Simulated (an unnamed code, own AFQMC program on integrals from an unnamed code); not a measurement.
**The niobium atom (sextet): AFQMC on the coupled-cluster ladder, def2-TZVPP**

Aim: compute the niobium atom (sextet) with auxiliary-field quantum Monte Carlo on the same integrals as coupled cluster, and set the energies side by side.

The runs use the unnamed code, Gaussian basis, and an in-house AFQMC program on its integrals; all values are calculated; def2-TZVPP, frozen cores.

Plan: Full CI; PBE (unrestricted); r2SCAN (unrestricted); CCSD(T) on UHF; PBE0 (unrestricted); B3LYP (unrestricted); wB97M-V (unrestricted); B2PLYP (unrestricted); Full CI; CCSDT(Q) on UHF; Phaseless AFQMC, CISD trial on UHF; Phaseless AFQMC, single-determinant trial on UHF.

1 further run of the same task is left out (it didn't finish).

## Step 1: The atom

A free atom, in its lowest state of this spin that the program finds. No spin-orbit coupling is included. Elements past krypton take def2 core potentials.

1 atom, charge 0, spin multiplicity 6.

## Step 2: Full CI

Contents of in.yaml:

```yaml
crystal:
  periodic: [false, false, false]
  atoms:
    - {symbol: Nb, position_ang: [0.000000, 0.000000, 0.000000]}
basis:
  gaussian: {orbitals: def2-TZVPP}
magnetization: {spin_polarized: false, initial_magnetization: 5}
correlation: {method: fci, electrons: outside_noble_gas}
```

Launch:

```sh
dft run in.yaml --threads 1 --pin off --events-out ev --progress --plain --max-ram 24576MiB --backend cuda --devices 0, --max-vram 18GiB
```

Standard output:

```text
Functional definition: HF
  name "HF"
  cite "Fock, Z. Phys. 61, 126 (1930) doi:10.1007/BF01340294"
  parent pbe
  exchange = exact_x
  correlation = 0
592 factors; integrals over basis functions are off by at most 2.9e-8 eV
mean field evaluation 1: about -1532.3432 eV, gradient 1.0e1 eV
mean field evaluation 2: about -1532.3432 eV, gradient 1.0e1 eV
mean field evaluation 4: about -1532.6704 eV, gradient 2.4e-1 eV
mean field evaluation 8: about -1532.6709 eV, gradient 7.6e-4 eV
mean field evaluation 16: about -1531.1268 eV, gradient 3.6e-3 eV
mean field evaluation 32: about -1532.6709 eV, gradient 2.4e-3 eV
mean field evaluation 64: about -1532.3478 eV, gradient 7.1e0 eV
mean field evaluation 96: about -1532.6709 eV, gradient 3.7e-6 eV
mean field evaluation 128: about -1532.6676 eV, gradient 3.8e-1 eV
mean field evaluation 160: about -1532.6705 eV, gradient 3.7e-1 eV
mean field -1532.67091599 eV, -56.3246172810 hartree, gradient 1.5e-6 eV, S^2 8.750000; 13 other end points of the search recorded, 0 dependent functions left out
mean field evaluation 192: about -1532.7904 eV, gradient 7.4e-1 eV
mean field evaluation 224: about -1532.7904 eV, gradient 7.4e-1 eV
mean field evaluation 256: about -1532.7924 eV, gradient 4.8e-4 eV
mean field evaluation 288: about -1532.7924 eV, gradient 7.3e-3 eV
mean field evaluation 320: about -1532.7924 eV, gradient 2.5e-4 eV
determinant -1532.67091599 eV, -56.3246172810 hartree, with singles and doubles -1534.28443835 eV, -56.3839131339 hartree
determinant -1532.66768895 eV, -56.3244986894 hartree, with singles and doubles -1534.28125113 eV, -56.3837960059 hartree
determinant -1531.12682293 eV, -56.2678729076 hartree, with singles and doubles -1532.20307295 eV, -56.3074243663 hartree
determinant -1532.67091599 eV, -56.3246172810 hartree, with singles and doubles -1534.27206220 eV, -56.3834583189 hartree
determinant -1532.66768895 eV, -56.3244986894 hartree, with singles and doubles -1534.26932491 eV, -56.3833577253 hartree
4 core orbitals not correlated: weight in the atoms' cores, before any rotation towards them, 1.000 or more for the frozen orbitals, at most 0.000 for the correlated occupied ones
reference -1532.67091599 eV, -56.3246172810 hartree; 5, 0 occupied and 47, 52 virtual orbitals, 592 factors
state -1534.32317035 eV, -56.3853365088 hartree
Total energy: -1534.32317035 eV, -56.3853365088 hartree
```

It took 2.1 min on 1 × NVIDIA H100 80GB HBM3 with 1 thread of AMD EPYC 7R13 (Zen 3), shared host; peak host memory 1.6 GiB.

From the report: 325,192 determinants, symmetry B1g.

## Step 3: PBE (unrestricted)

Contents of in.yaml:

```yaml
crystal:
  periodic: [false, false, false]
  atoms:
    - {symbol: Nb, position_ang: [0.000000, 0.000000, 0.000000]}
basis:
  gaussian: {orbitals: def2-TZVPP}
magnetization: {spin_polarized: true, initial_magnetization: 5}
hamiltonian: {xc: {name: PBE}}
output: {orbitals: {seedname: orbitals}}
```

Launch:

```sh
dft run in.yaml --threads 1 --pin off --events-out ev --progress --plain --max-ram 8192MiB --backend cpu
```

Standard output:

```text
Functional definition: PBE
  name "PBE"
  cite "Perdew, Burke & Ernzerhof, Phys. Rev. Lett. 77, 3865 (1996) doi:10.1103/PhysRevLett.77.3865"
  parent pbe
  parameter kappa = 0.804
  parameter beta = 0.06672455060314922
  exchange = pbe_x(kappa = kappa, mu = beta*pi^2/3)
  correlation = pbe_c(beta = beta)
329 factors; their error is unknown
mean field evaluation 1: about -1541.2476 eV, gradient 2.8e1 eV
mean field evaluation 2: about -1506.1884 eV, gradient 5.9e1 eV
mean field evaluation 4: about -1546.4999 eV, gradient 7.6e0 eV
mean field evaluation 8: about -1546.6891 eV, gradient 1.3e-1 eV
mean field evaluation 16: about -1546.6873 eV, gradient 8.1e-4 eV
mean field evaluation 32: about -1542.7369 eV, gradient 1.2e1 eV
mean field evaluation 64: about -1546.6873 eV, gradient 2.2e-2 eV
mean field evaluation 96: about -1546.6785 eV, gradient 7.3e-2 eV
mean field evaluation 128: about -1546.6872 eV, gradient 2.5e-2 eV
mean field -1546.68726419 eV, -56.8397085768 hartree, gradient 3.3e-6 eV, S^2 8.750706; 9 other end points of the search recorded, 0 dependent functions left out
reference -1546.68729839 eV, -56.8397098336 hartree; 9, 4 occupied and 47, 52 virtual orbitals, 329 factors
Total energy: -1546.68729839 eV, -56.8397098336 hartree
```

Wall time 6 s (1 thread of AMD EPYC 7R13 (Zen 3), shared host); peak memory 1.6 GiB.

From the report: ⟨S²⟩ of the determinant 8.751 (pure sextet: 8.75).

## Step 4: r2SCAN (unrestricted)

in.yaml: that of step 3 with these lines changed.

```diff
@@ -7,3 +7,2 @@
 magnetization: {spin_polarized: true, initial_magnetization: 5}
-hamiltonian: {xc: {name: PBE}}
-output: {orbitals: {seedname: orbitals}}
+hamiltonian: {xc: {name: r2SCAN}}
```

Same command.

Standard output:

```text
Functional definition: r2SCAN
  name "r2SCAN"
  cite "Furness, Kaplan, Ning, Perdew & Sun, J. Phys. Chem. Lett. 11, 8208 (2020) doi:10.1021/acs.jpclett.0c02405"
  cite "Furness, Kaplan, Ning, Perdew & Sun, J. Phys. Chem. Lett. 11, 9248 (2020) doi:10.1021/acs.jpclett.0c03077"
  parent r2scan
  parameter k0 = 0.174
  parameter k1 = 0.065
  parameter a1 = 4.9479
  exchange = r2scan_x(k0 = k0, k1 = k1, a1 = a1)
  correlation = r2scan_c
329 factors; their error is unknown
mean field evaluation 1: about -1542.1205 eV, gradient 2.6e1 eV
mean field evaluation 2: about -1509.5221 eV, gradient 5.5e1 eV
mean field evaluation 4: about -1547.2513 eV, gradient 1.1e0 eV
mean field evaluation 8: about -1547.2533 eV, gradient 2.9e-2 eV
mean field evaluation 16: about -1547.2533 eV, gradient 9.0e-5 eV
mean field evaluation 32: about -1542.1205 eV, gradient 2.6e1 eV
mean field evaluation 64: about -1547.2538 eV, gradient 1.6e-4 eV
mean field evaluation 96: about -1547.2681 eV, gradient 1.5e-6 eV
mean field evaluation 128: about -1547.2534 eV, gradient 9.4e-6 eV
mean field -1547.26809126 eV, -56.8610535778 hartree, gradient 2.5e-6 eV, S^2 8.751755; 12 other end points of the search recorded, 0 dependent functions left out
reference -1547.26810944 eV, -56.8610542459 hartree; 9, 4 occupied and 47, 52 virtual orbitals, 329 factors
Total energy: -1547.26810944 eV, -56.8610542459 hartree
```

Run time: 17 s. Hardware: 1 thread of AMD EPYC 7R13 (Zen 3), shared host; peak memory 1.6 GiB.

From the report: ⟨S²⟩ of the determinant 8.752 (pure sextet: 8.75).

## Step 5: CCSD(T) on UHF

in.yaml: that of step 4 with these lines changed.

```diff
@@ -7,2 +7,2 @@
 magnetization: {spin_polarized: true, initial_magnetization: 5}
-hamiltonian: {xc: {name: r2SCAN}}
+correlation: {method: ccsd_t, electrons: outside_noble_gas, hamiltonian_folder: ham}
```

Launch:

```sh
dft run in.yaml --threads 1 --pin off --events-out ev --progress --plain --max-ram 24576MiB --backend cuda --devices 0, --max-vram 18GiB
```

Standard output:

```text
Functional definition: HF
  name "HF"
  cite "Fock, Z. Phys. 61, 126 (1930) doi:10.1007/BF01340294"
  parent pbe
  exchange = exact_x
  correlation = 0
369 factors; integrals over basis functions are off by at most 2.1e-4 eV
mean field evaluation 1: about -1532.2733 eV, gradient 1.1e1 eV
mean field evaluation 2: about -1532.2736 eV, gradient 1.1e1 eV
mean field evaluation 4: about -1532.7800 eV, gradient 9.1e-1 eV
mean field evaluation 8: about -1532.7924 eV, gradient 2.5e-3 eV
mean field evaluation 16: about -1532.7904 eV, gradient 7.4e-1 eV
mean field evaluation 32: about -1532.7924 eV, gradient 1.7e-7 eV
mean field evaluation 64: about -1532.7924 eV, gradient 4.8e-3 eV
mean field evaluation 96: about -1531.2730 eV, gradient 3.6e-1 eV
mean field evaluation 128: about -1532.7924 eV, gradient 1.4e-6 eV
mean field evaluation 160: about -1531.3742 eV, gradient 1.0e0 eV
mean field evaluation 192: about -1532.7924 eV, gradient 6.3e-4 eV
mean field evaluation 224: about -1532.7924 eV, gradient 4.3e-4 eV
mean field evaluation 256: about -1532.7924 eV, gradient 3.1e-4 eV
mean field evaluation 288: about -1531.2559 eV, gradient 8.8e-1 eV
mean field evaluation 320: about -1532.7924 eV, gradient 5.0e-3 eV
mean field evaluation 352: about -1532.7924 eV, gradient 8.1e-4 eV
mean field evaluation 384: about -1531.0606 eV, gradient 1.6e-2 eV
mean field evaluation 416: about -1531.2547 eV, gradient 8.5e-4 eV
mean field evaluation 448: about -1530.9526 eV, gradient 3.2e-2 eV
mean field evaluation 480: about -1531.2551 eV, gradient 1.3e-2 eV
mean field evaluation 512: about -1530.3164 eV, gradient 3.9e-1 eV
mean field evaluation 544: about -1531.2547 eV, gradient 1.4e-4 eV
mean field evaluation 576: about -1531.0388 eV, gradient 2.9e-3 eV
mean field evaluation 608: about -1530.0971 eV, gradient 2.4e-1 eV
mean field evaluation 640: about -1530.1030 eV, gradient 6.6e-1 eV
mean field evaluation 672: about -1530.1117 eV, gradient 5.8e-1 eV
mean field evaluation 704: about -1530.1165 eV, gradient 1.9e-1 eV
mean field evaluation 736: about -1530.1490 eV, gradient 2.5e-1 eV
mean field evaluation 768: about -1530.0869 eV, gradient 2.6e0 eV
mean field evaluation 800: about -1530.1102 eV, gradient 5.8e-1 eV
mean field evaluation 832: about -1530.0901 eV, gradient 5.7e-1 eV
mean field evaluation 864: about -1530.0155 eV, gradient 2.8e-1 eV
mean field evaluation 896: about -1532.7924 eV, gradient 1.6e-4 eV
mean field evaluation 928: about -1531.2748 eV, gradient 1.6e-3 eV
mean field evaluation 960: about -1531.2748 eV, gradient 2.9e-3 eV
mean field evaluation 992: about -1531.2347 eV, gradient 3.7e-1 eV
mean field evaluation 1024: about -1531.0596 eV, gradient 2.3e-1 eV
mean field evaluation 1056: about -1531.2740 eV, gradient 3.9e-1 eV
mean field evaluation 1088: about -1531.1644 eV, gradient 7.3e-1 eV
mean field evaluation 1120: about -1530.9522 eV, gradient 1.7e-3 eV
mean field evaluation 1152: about -1530.9522 eV, gradient 3.2e-4 eV
mean field evaluation 1184: about -1532.7924 eV, gradient 1.3e-6 eV
mean field evaluation 1216: about -1531.2748 eV, gradient 1.5e-3 eV
mean field evaluation 1248: about -1532.7923 eV, gradient 3.4e-2 eV
mean field evaluation 1280: about -1530.9514 eV, gradient 2.3e-1 eV
mean field evaluation 1312: about -1531.3005 eV, gradient 3.2e-1 eV
mean field evaluation 1344: about -1531.0607 eV, gradient 1.1e-2 eV
mean field evaluation 1376: about -1530.9593 eV, gradient 1.1e-1 eV
mean field evaluation 1408: about -1530.8504 eV, gradient 3.0e0 eV
mean field evaluation 1440: about -1530.0699 eV, gradient 1.4e-1 eV
mean field evaluation 1472: about -1530.0923 eV, gradient 2.3e-1 eV
mean field evaluation 1504: about -1530.0805 eV, gradient 9.8e-4 eV
mean field -1532.79242286 eV, -56.3290825759 hartree, gradient 1.7e-10 eV, S^2 8.754786; 30 other end points of the search recorded, 0 dependent functions left out
determinant -1532.79242286 eV, -56.3290825759 hartree, with singles and doubles -1534.39880135 eV, -56.3881158969 hartree
determinant -1532.79238104 eV, -56.3290810393 hartree, with singles and doubles -1534.39854954 eV, -56.3881066430 hartree
determinant -1531.27483142 eV, -56.2733121194 hartree, with singles and doubles -1532.36009736 eV, -56.3131949069 hartree
determinant -1531.25474956 eV, -56.2725741246 hartree, with singles and doubles -1532.35057873 eV, -56.3128451037 hartree
determinant -1531.06058104 eV, -56.2654385630 hartree, with singles and doubles -1532.27199506 eV, -56.3099572072 hartree
determinant -1531.03879581 eV, -56.2646379705 hartree, with singles and doubles -1532.92747810 eV, -56.3340457647 hartree
determinant -1530.95218664 eV, -56.2614551423 hartree, with singles and doubles -1532.18213445 eV, -56.3066548908 hartree
determinant -1530.33010102 eV, -56.2385939175 hartree, with singles and doubles -1531.71127254 eV, -56.2893510345 hartree
determinant -1530.08054705 eV, -56.2294229783 hartree, with singles and doubles -1531.53365073 eV, -56.2828235535 hartree
determinant -1530.06006852 eV, -56.2286704063 hartree, with singles and doubles -1531.60505300 eV, -56.2854475387 hartree
determinant -1529.96858252 eV, -56.2253083578 hartree, with singles and doubles -1531.40439246 eV, -56.2780733996 hartree
determinant -1532.79242286 eV, -56.3290825759 hartree, with singles and doubles -1534.38621236 eV, -56.3876532598 hartree
determinant -1532.79238104 eV, -56.3290810393 hartree, with singles and doubles -1534.38588515 eV, -56.3876412352 hartree
4 core orbitals not correlated: weight in the atoms' cores, before any rotation towards them, 0.999 or more for the frozen orbitals, at most 0.000 for the correlated occupied ones
reference -1532.79242286 eV, -56.3290825759 hartree; 5, 0 occupied and 47, 52 virtual orbitals, 369 factors
second order -1.36608768 eV of doubles, -0.00000000 eV of singles
cycle   1  -1.59378950 eV  change    1.8e-9 eV  update   5.7e-6
perturbative correction -0.04049093 eV, -0.0014880142 hartree
Total energy: -1534.42670328 eV, -56.3891412739 hartree
```

Run time: 28 s. Hardware: 1 × NVIDIA H100 80GB HBM3 with 1 thread of AMD EPYC 7R13 (Zen 3), shared host; peak host memory 1.6 GiB.

From the report: ⟨S²⟩ of the determinant 8.755 (pure sextet: 8.75); correlation -1.6343 eV; T1 0.010; largest double amplitude 0.04.

This run also writes the integrals to the folder ham.

## Step 6: PBE0 (unrestricted)

Contents of in.yaml:

```yaml
crystal:
  periodic: [false, false, false]
  atoms:
    - {symbol: Nb, position_ang: [0.000000, 0.000000, 0.000000]}
basis:
  gaussian: {orbitals: def2-TZVPP}
magnetization: {spin_polarized: true, initial_magnetization: 5}
hamiltonian: {xc: {name: PBE0}}
output: {orbitals: {seedname: orbitals}}
```

Launch:

```sh
dft run in.yaml --threads 1 --pin off --events-out ev --progress --plain --max-ram 8192MiB --backend cpu
```

Standard output:

```text
Functional definition: PBE0
  name "PBE0"
  cite "Adamo & Barone, J. Chem. Phys. 110, 6158 (1999) doi:10.1063/1.478522"
  cite "Perdew, Burke & Ernzerhof, Phys. Rev. Lett. 77, 3865 (1996) doi:10.1103/PhysRevLett.77.3865"
  parent pbe
  parameter a = 0.25
  parameter kappa = 0.804
  parameter beta = 0.06672455060314922
  exchange = (1 - a)*pbe_x(kappa = kappa, mu = beta*pi^2/3) + a*exact_x
  correlation = pbe_c(beta = beta)
377 factors; their error is unknown
mean field evaluation 1: about -1544.9998 eV, gradient 1.5e1 eV
mean field evaluation 2: about -1545.2418 eV, gradient 1.4e1 eV
mean field evaluation 4: about -1546.1176 eV, gradient 3.8e-2 eV
mean field evaluation 8: about -1546.1375 eV, gradient 1.2e-3 eV
mean field evaluation 16: about -1546.1509 eV, gradient 1.4e-1 eV
mean field evaluation 32: about -1546.1375 eV, gradient 2.6e-4 eV
mean field evaluation 64: about -1546.1514 eV, gradient 2.7e-1 eV
mean field evaluation 96: about -1546.1360 eV, gradient 1.6e0 eV
mean field -1546.15176861 eV, -56.8200294773 hartree, gradient 1.6e-6 eV, S^2 8.751277; 14 other end points of the search recorded, 0 dependent functions left out
reference -1546.15179394 eV, -56.8200304080 hartree; 9, 4 occupied and 47, 52 virtual orbitals, 377 factors
Total energy: -1546.15179394 eV, -56.8200304080 hartree
```

Run time: 8.5 s. Hardware: 1 thread of AMD EPYC 7R13 (Zen 3), shared host; peak memory 1.6 GiB.

From the report: ⟨S²⟩ of the determinant 8.751 (pure sextet: 8.75).

## Step 7: B3LYP (unrestricted)

in.yaml: that of step 6 with these lines changed.

```diff
@@ -7,3 +7,2 @@
 magnetization: {spin_polarized: true, initial_magnetization: 5}
-hamiltonian: {xc: {name: PBE0}}
-output: {orbitals: {seedname: orbitals}}
+hamiltonian: {xc: {name: B3LYP}}
```

The command is unchanged.

Standard output:

```text
Functional definition: B3LYP
  name "B3LYP"
  cite "Stephens, Devlin, Chabalowski & Frisch, J. Phys. Chem. 98, 11623 (1994) doi:10.1021/j100096a001"
  cite "Becke, Phys. Rev. A 38, 3098 (1988) doi:10.1103/PhysRevA.38.3098"
  cite "Lee, Yang & Parr, Phys. Rev. B 37, 785 (1988) doi:10.1103/PhysRevB.37.785"
  cite "Vosko, Wilk & Nusair, Can. J. Phys. 58, 1200 (1980) doi:10.1139/p80-159"
  parameter a0 = 0.2
  parameter ax = 0.72
  parameter ac = 0.81
  exchange = (1 - a0 - ax)*slater_x + ax*b88_x + a0*exact_x
  correlation = (1 - ac)*vwn_rpa_c + ac*lyp_c
362 factors; their error is unknown
mean field evaluation 1: about -1545.4168 eV, gradient 1.6e1 eV
mean field evaluation 2: about -1545.4452 eV, gradient 1.6e1 eV
mean field evaluation 4: about -1546.7029 eV, gradient 4.6e-2 eV
mean field evaluation 8: about -1546.7186 eV, gradient 1.6e-3 eV
mean field evaluation 16: about -1546.7306 eV, gradient 1.3e-1 eV
mean field evaluation 32: about -1546.7186 eV, gradient 2.4e-4 eV
mean field evaluation 64: about -1546.7312 eV, gradient 2.7e-1 eV
mean field evaluation 96: about -1546.6730 eV, gradient 3.8e0 eV
mean field -1546.73155904 eV, -56.8413363825 hartree, gradient 3.5e-6 eV, S^2 8.750627; 14 other end points of the search recorded, 0 dependent functions left out
reference -1546.73172494 eV, -56.8413424791 hartree; 9, 4 occupied and 47, 52 virtual orbitals, 362 factors
Total energy: -1546.73172494 eV, -56.8413424791 hartree
```

It took 9.5 s on 1 thread of AMD EPYC 7R13 (Zen 3), shared host; peak memory 1.6 GiB.

From the report: ⟨S²⟩ of the determinant 8.751 (pure sextet: 8.75).

## Step 8: wB97M-V (unrestricted)

in.yaml: that of step 7 with these lines changed.

```diff
@@ -7,2 +7,3 @@
 magnetization: {spin_polarized: true, initial_magnetization: 5}
-hamiltonian: {xc: {name: B3LYP}}
+hamiltonian: {xc: {name: wB97M-V}}
+output: {orbitals: {seedname: orbitals}}
```

The command is unchanged.

Standard output:

```text
Functional definition: wB97M-V
  name "wB97M-V"
  cite "Mardirossian & Head-Gordon, J. Chem. Phys. 144, 214110 (2016) doi:10.1063/1.4952647"
  cite "Becke, J. Chem. Phys. 107, 8554 (1997) doi:10.1063/1.475007"
  cite "Vydrov & Van Voorhis, J. Chem. Phys. 133, 244103 (2010) doi:10.1063/1.3521275"
  # Of w^i u^j: cxij and so on, Table III.
  parameter omega = 0.3/bohr
  parameter cx = 0.15
  parameter cx01 = 1.007
  parameter cx10 = 0.259
  parameter css00 = 0.443
  parameter css04 = -1.437
  parameter css10 = -4.535
  parameter css20 = -3.390
  parameter css43 = 4.278
  parameter cos00 = 1.000
  parameter cos10 = 1.358
  parameter cos20 = 2.924
  parameter cos21 = -8.812
  parameter cos60 = -1.390
  parameter cos61 = 9.142
  parameter b = 6.0
  parameter c = 0.01
  gx(w, u) = 1 - cx + cx01*u + cx10*w
  gss(w, u) = css00 + css04*u^4 + css10*w + css20*w^2 + css43*w^4*u^3
  gos(w, u) = cos00 + cos10*w + (cos20 + cos21*u)*w^2 + (cos60 + cos61*u)*w^6
  exchange = spin_sum(e_x_unif_sr(omega)*gx(b97_w, b97_u_x)) + cx*exact_x_sr(omega) + exact_x_lr(omega)
  correlation = spin_sum(e_c_pw_mod_same_spin*gss(b97_w, b97_u_same))
      + integral(e_c_pw_mod_opposite_spin*gos(b97_w_opposite, b97_u_opposite)) + vv10(b, c)
344 factors; their error is unknown
86 factors; integrals over basis functions are off by at most 1.3e-4 eV
mean field evaluation 1: about -1542.9916 eV, gradient 1.3e1 eV
mean field evaluation 2: about -1543.5572 eV, gradient 7.4e0 eV
mean field evaluation 4: about -1543.7627 eV, gradient 7.9e-2 eV
mean field evaluation 8: about -1543.7739 eV, gradient 2.7e-3 eV
mean field evaluation 16: about -1543.7846 eV, gradient 5.8e-1 eV
mean field evaluation 32: about -1543.7739 eV, gradient 6.0e-6 eV
mean field evaluation 64: about -1543.7859 eV, gradient 6.5e-2 eV
mean field -1543.79294415 eV, -56.7333442770 hartree, gradient 3.8e-6 eV, S^2 8.751650; 8 other end points of the search recorded, 0 dependent functions left out
reference -1543.79297419 eV, -56.7333453810 hartree; 9, 4 occupied and 47, 52 virtual orbitals, 344 factors
Total energy: -1543.79297419 eV, -56.7333453810 hartree
```

It took 30 s on 1 thread of AMD EPYC 7R13 (Zen 3), shared host; peak memory 1.6 GiB.

From the report: ⟨S²⟩ of the determinant 8.752 (pure sextet: 8.75).

## Step 9: B2PLYP (unrestricted)

in.yaml: that of step 8 with these lines changed.

```diff
@@ -7,3 +7,3 @@
 magnetization: {spin_polarized: true, initial_magnetization: 5}
-hamiltonian: {xc: {name: wB97M-V}}
-output: {orbitals: {seedname: orbitals}}
+hamiltonian: {xc: {name: B2PLYP}}
+correlation: {electrons: outside_noble_gas}
```

Launched as before.

Standard output:

```text
Functional definition: B2PLYP
  name "B2PLYP"
  cite "Grimme, J. Chem. Phys. 124, 034108 (2006) doi:10.1063/1.2148954"
  cite "Becke, Phys. Rev. A 38, 3098 (1988) doi:10.1103/PhysRevA.38.3098"
  cite "Lee, Yang & Parr, Phys. Rev. B 37, 785 (1988) doi:10.1103/PhysRevB.37.785"
  parameter a = 0.53
  parameter c = 0.27
  exchange = (1 - a)*b88_x + a*exact_x
  correlation = (1 - c)*lyp_c + c*(mp2_os + mp2_ss)
369 factors; integrals over basis functions are off by at most 2.1e-4 eV
mean field evaluation 1: about -1540.2936 eV, gradient 1.3e1 eV
mean field evaluation 2: about -1540.2948 eV, gradient 1.3e1 eV
mean field evaluation 4: about -1541.0691 eV, gradient 4.4e-1 eV
mean field evaluation 8: about -1541.0715 eV, gradient 1.2e-3 eV
mean field evaluation 16: about -1541.0745 eV, gradient 6.3e-1 eV
mean field evaluation 32: about -1541.0672 eV, gradient 4.8e-1 eV
mean field evaluation 64: about -1541.0753 eV, gradient 5.2e-2 eV
mean field evaluation 96: about -1541.0786 eV, gradient 9.8e-3 eV
mean field evaluation 128: about -1541.0786 eV, gradient 2.8e-6 eV
mean field -1541.07864596 eV, -56.6335956583 hartree, gradient 2.8e-6 eV, S^2 8.751620; 10 other end points of the search recorded, 0 dependent functions left out
4 core orbitals not correlated: weight in the atoms' cores, before any rotation towards them, 1.000 or more for the frozen orbitals, at most 0.000 for the correlated occupied ones
reference -1541.07875164 eV, -56.6335995422 hartree; 5, 0 occupied and 47, 52 virtual orbitals, 369 factors
second order -1.67205666 eV of doubles, -0.00000000 eV of singles
Total energy: -1541.53020694 eV, -56.6501902185 hartree
```

Wall time 12 s (1 thread of AMD EPYC 7R13 (Zen 3), shared host); peak memory 1.6 GiB.

From the report: ⟨S²⟩ of the determinant 8.752 (pure sextet: 8.75).

[end of part 1 of 2]
